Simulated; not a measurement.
**F₃GaH₄OSi: reading failed and doubtful runs**

3 inputs were typed for F₃GaH₄OSi. Each is run as it stands; the log then has to tell whether the result can be used.

Computed with an electronic-structure code, Gaussian basis. Level: the settings change from run to run.

## 1. The relaxed structure

An earlier PBE0-D4 in a triple-zeta def2 set relaxation fixed the geometry.

10 atoms, charge 0, spin multiplicity 1.

Atoms are counted from 1 here; the program's logs count them from 0.

Bond lengths: F1–Ga2 1.742 Å, Ga2–F3 1.758 Å, Ga2–F4 1.750 Å, Ga2–O5 2.011 Å, O5–Si6 1.714 Å, O5–H7 0.963 Å, Si6–H8 1.475 Å, Si6–H9 1.471 Å, Si6–H10 1.482 Å. Angles: F1–Ga2–F3 116.9°, F1–Ga2–F4 117.4°, F1–Ga2–O5 106.1°, F3–Ga2–F4 119.1°, F3–Ga2–O5 92.3°, F4–Ga2–O5 97.2°, Ga2–O5–Si6 121.4°, Ga2–O5–H7 112.5°, Si6–O5–H7 117.4°, O5–Si6–H8 109.7°, O5–Si6–H9 105.4°, O5–Si6–H10 104.2°, H8–Si6–H9 113.8°, H8–Si6–H10 110.8°, H9–Si6–H10 112.3°.

## 2. Try 1

in.yaml

```yaml
crystal:
  periodic: [false, false, false]
  atoms:
    - {symbol: F, position_ang: [-1.668041, -1.822575, 0.787665]}
    - {symbol: Ga, position_ang: [-0.555233, -1.513831, 0.099431]}
    - {symbol: F, position_ang: [0.929002, -1.571638, 0.954509]}
    - {symbol: F, position_ang: [-0.205071, -2.044283, -1.809132]}
    - {symbol: O, position_ang: [-0.704838, 0.391636, -0.322491]}
    - {symbol: Si, position_ang: [0.560161, 1.133156, 0.214170]}
    - {symbol: H, position_ang: [-0.776319, 0.581136, -1.368756]}
    - {symbol: H, position_ang: [2.081715, 0.949766, -0.239603]}
    - {symbol: H, position_ang: [0.366290, 1.129993, 1.787181]}
    - {symbol: H, position_ang: [-0.109949, 2.768999, 0.127733]}
basis:
  gaussian: {orbitals: x2c-TZVPPall, final_grid: {core_spheres: 5, valence_spheres: 4, degree: 11}}
magnetization: {spin_polarized: true, initial_magnetization: 2}
hamiltonian: {xc: {name: wB97M-V}, dispersion: rvv10}
accuracy: high
output: {forces: true}
```

Started as:

```
dft run in.yaml --threads 4 --pin off --events-out ev --progress --plain --max-ram 11315MiB
```

Log:

```text
Error: invalid value for `hamiltonian.dispersion`: this functional's text states its nonlocal part
```

Wall time 0.05 s (4 threads of Arm Neoverse V2, shared host).

**Diagnosis.** The program refused the input. The dispersion term doesn't go with the functional. It also asks for charge 0 and multiplicity 3, another species or state than the molecule above. Its coordinates are also moved off the relaxed structure (shortest distance 1.07 Å, against 0.96 Å), and have to be restored too. To mend it, leave the dispersion key out, since this functional holds its own nonlocal correlation, and set charge and spin to those of the species named.

## 3. Try 2

in.yaml

```yaml
crystal:
  periodic: [false, false, false]
  atoms:
    - {symbol: F, position_ang: [-1.303954, -1.269605, 0.498342]}
    - {symbol: Ga, position_ang: [-0.279400, -1.165915, -0.070549]}
    - {symbol: F, position_ang: [0.736956, -0.901131, 0.516281]}
    - {symbol: F, position_ang: [-0.172481, -1.494816, -1.257455]}
    - {symbol: O, position_ang: [-0.362021, 0.223123, -0.253243]}
    - {symbol: Si, position_ang: [0.373374, 0.845657, 0.227997]}
    - {symbol: H, position_ang: [-0.546716, 0.323412, -0.792933]}
    - {symbol: H, position_ang: [1.345015, 0.707769, -0.037810]}
    - {symbol: H, position_ang: [0.224634, 0.703744, 1.271531]}
    - {symbol: H, position_ang: [0.036655, 1.648813, -0.027157]}
basis:
  gaussian: {orbitals: cc-pVTZ-DK, nuclear_model: gaussian}
hamiltonian: {xc: {name: BHLYP}}
output: {forces: true}
```

The command is unchanged.

Log, cut to the lines that bear on the results:

```text
Functional definition: BHLYP
  name "BHLYP"
  cite "Becke, J. Chem. Phys. 98, 1372 (1993) doi:10.1063/1.464304"
  cite "Becke, Phys. Rev. A 38, 3098 (1988) doi:10.1103/PhysRevA.38.3098"
  cite "Lee, Yang & Parr, Phys. Rev. B 37, 785 (1988) doi:10.1103/PhysRevB.37.785"
[...]
1714 factors; their error is unknown
[...]
mean field -70966.56562550 eV, -2607.9731838713 hartree, gradient 5.7e-5 eV, S^2 0.000000; 0 other end points of the search recorded, 0 dependent functions left out
[...]
reference -70966.56580094 eV, -2607.9731903186 hartree; 42, 42 occupied and 211, 211 virtual orbitals, 1714 factors
Total energy: -70966.56580094 eV, -2607.9731903186 hartree
Relativity: scalar
Atom 0 at    -1.303954    -1.269605     0.498342 Å, force   -88.137811   -11.932559    49.347948 eV/Å
Atom 1 at    -0.279400    -1.165915    -0.070549 Å, force     6.454636   -27.520438   -15.038573 eV/Å
Atom 2 at     0.736956    -0.901131     0.516281 Å, force    78.441847    10.322789    45.874135 eV/Å
Atom 3 at    -0.172481    -1.494816    -1.257455 Å, force     6.672482   -21.391023   -71.808732 eV/Å
Atom 4 at    -0.362021     0.223123    -0.253243 Å, force   -46.683104   -37.800402    23.885175 eV/Å
Atom 5 at     0.373374     0.845657     0.227997 Å, force    65.664755    33.811701    49.073740 eV/Å
Atom 6 at    -0.546716     0.323412    -0.792933 Å, force   -31.634441    15.268468   -83.966739 eV/Å
Atom 7 at     1.345015     0.707769    -0.037810 Å, force    25.736418    -1.625446    -7.324522 eV/Å
Atom 8 at     0.224634     0.703744     1.271531 Å, force    -2.234960    -0.659966    21.478413 eV/Å
Atom 9 at     0.036655     1.648813    -0.027157 Å, force   -14.279821    41.526876   -11.520845 eV/Å
Dipole moment:    -0.079059     0.045559    -0.225647 e Å
```

It took 7 s on 4 threads of Arm Neoverse V2, shared host; peak memory 0.97 GiB.

What is wrong: It ended without an error, which proves nothing about the input. The geometry is squeezed well below its size. The shortest distance is 0.58 Å (O5–H7), against 0.96 Å in the relaxed molecule. Its energy is no property of the relaxed molecule. To mend it, use the relaxed coordinates.

## 4. Try 3

in.yaml

```yaml
crystal:
  periodic: [false, false, false]
  atoms:
    - {symbol: F, position_ang: [-1.862792, -2.116008, 0.711917]}
    - {symbol: Ga, position_ang: [-0.399143, -1.665593, -0.117582]}
    - {symbol: F, position_ang: [1.052794, -1.501885, 0.860469]}
    - {symbol: F, position_ang: [-0.246401, -2.135451, -1.796365]}
    - {symbol: O, position_ang: [-0.517173, 0.318747, -0.422072]}
    - {symbol: Si, position_ang: [0.533391, 1.409429, 0.379995]}
    - {symbol: H, position_ang: [-0.781023, 0.539019, -1.321555]}
    - {symbol: H, position_ang: [1.921451, 1.179616, -0.063017]}
    - {symbol: H, position_ang: [0.320906, 1.172906, 1.816473]}
    - {symbol: H, position_ang: [0.061092, 2.748021, -0.045262]}
basis:
  gaussian: {orbitals: def2-TZVPD}
total_charge: -3
magnetization: {spin_polarized: true, initial_magnetization: 1}
hamiltonian: {xc: {name: PBE}, dispersion: d3bjatm}
```

Launched as before.

Log, cut to the lines that bear on the results:

```text
Functional definition: PBE
  name "PBE"
  cite "Perdew, Burke & Ernzerhof, Phys. Rev. Lett. 77, 3865 (1996) doi:10.1103/PhysRevLett.77.3865"
  parent pbe
[...]
1630 factors; their error is unknown
[...]
a density is far from that of the atoms, so the factors are made again for it
2032 factors; integrals over basis functions are off by at most 8.8e-4 eV
mean field -70497.41711228 eV, -2590.7322940107 hartree, gradient 6.0e-6 eV, S^2 0.778883; 0 other end points of the search recorded, 0 dependent functions left out
reference -70497.41714735 eV, -2590.7322952994 hartree; 44, 43 occupied and 249, 250 virtual orbitals, 2032 factors
Total energy: -70497.60911421 eV, -2590.7393499513 hartree
```

It took 54 s on 4 threads of Arm Neoverse V2, shared host; peak memory 1.4 GiB.

**Diagnosis.** The run converged, but a converged run isn't a right one. The charge is far from anything that the molecule holds. The typed spin has to follow the charge. It asks for charge -3; the species has 0. Its energy belongs to another ion. Fix: type the charge that the molecule really has.

## 5. Summary

```csv
try,level,ended,cause,time
1,wB97M-V/x2c-TZVPPall,refused,the dispersion term doesn't go with the functional,0.05 s
2,BHLYP/cc-pVTZ-DK,converged,the geometry is squeezed well below its size,7 s
3,PBE/def2-TZVPD,converged,the charge is far from anything that the molecule holds,54 s
```

In words: 1 refused, 2 converged. A refusal costs next to no computing time. The dangerous case is the input that converges on a wrong geometry, charge, spin, basis or grid: often only a look at the input shows it.

A small anion of this charge may not be bound in the gas phase; the finite basis can hold electrons that would leave.
